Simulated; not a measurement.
# Bi⁺ in [Hg] 6p2: an all-electron calculation

Aim: the levels, the sizes of the orbitals and the parts of the energy of the bismuth ion Bi+.

Method: Dirac Kohn-Sham, BLYP, spin-unpolarised, spherical densities, point nucleus; open shells fill j = l - 1/2 first. Code: a radial shooting solver on a logarithmic mesh, Libxc functionals.

## 1. The atom as given

```
element       : bismuth (Z = 83)
charge        : +1
electrons     : 82
configuration : [Hg] 6p2
```

## 2. The calculation

Input:

```text
Z 83
configuration [Hg] 6p2
relativity Dirac
functional b88,lyp
spin unpolarised
j_filling energy
nucleus point
c 137.035999084
```

On the command line:

```bash
$ python run_ks.py task.json out
```

This one command runs every case of the session in turn.

What does the calculation give?

The runs gave:

| quantity | value |
| --- | --- |
| total energy | -21582.3872 hartree |
| exchange-correlation share of it | 1.85 % |
| −T/E | 1.1700 |
| highest occupied level | 6p1/2, -12.480 eV |
| most extended occupied level | 6p1/2, <r> = 2.61 bohr |
| radius at density 0.001 e/bohr³ | 4.23 bohr |
| maxima of the radial density | 4 |
| ionisation energy, NIST | 16.703 (exp.) eV |

The radial density shows 4 maxima for 6 occupied principal shells; where shells overlap, one shows as a shoulder or not at all. −T/E is 1.170: with relativity the kinetic term as defined here no longer equals −E. Minus the highest eigenvalue, 12.480 eV, is 75 % of the tabulated ionisation energy (16.703 eV); the potential of a semilocal functional falls off too fast, so its top eigenvalue is too shallow. Spin polarisation and multiplet splitting are left out.

**Sources of the measured values.**

From NIST: ionisation energy of Bi⁺ 16.703 ± 0.004 eV.

Cost: the run behind this took 0.18 s of wall time on one thread of Arm Neoverse V2. The host was shared with other jobs.
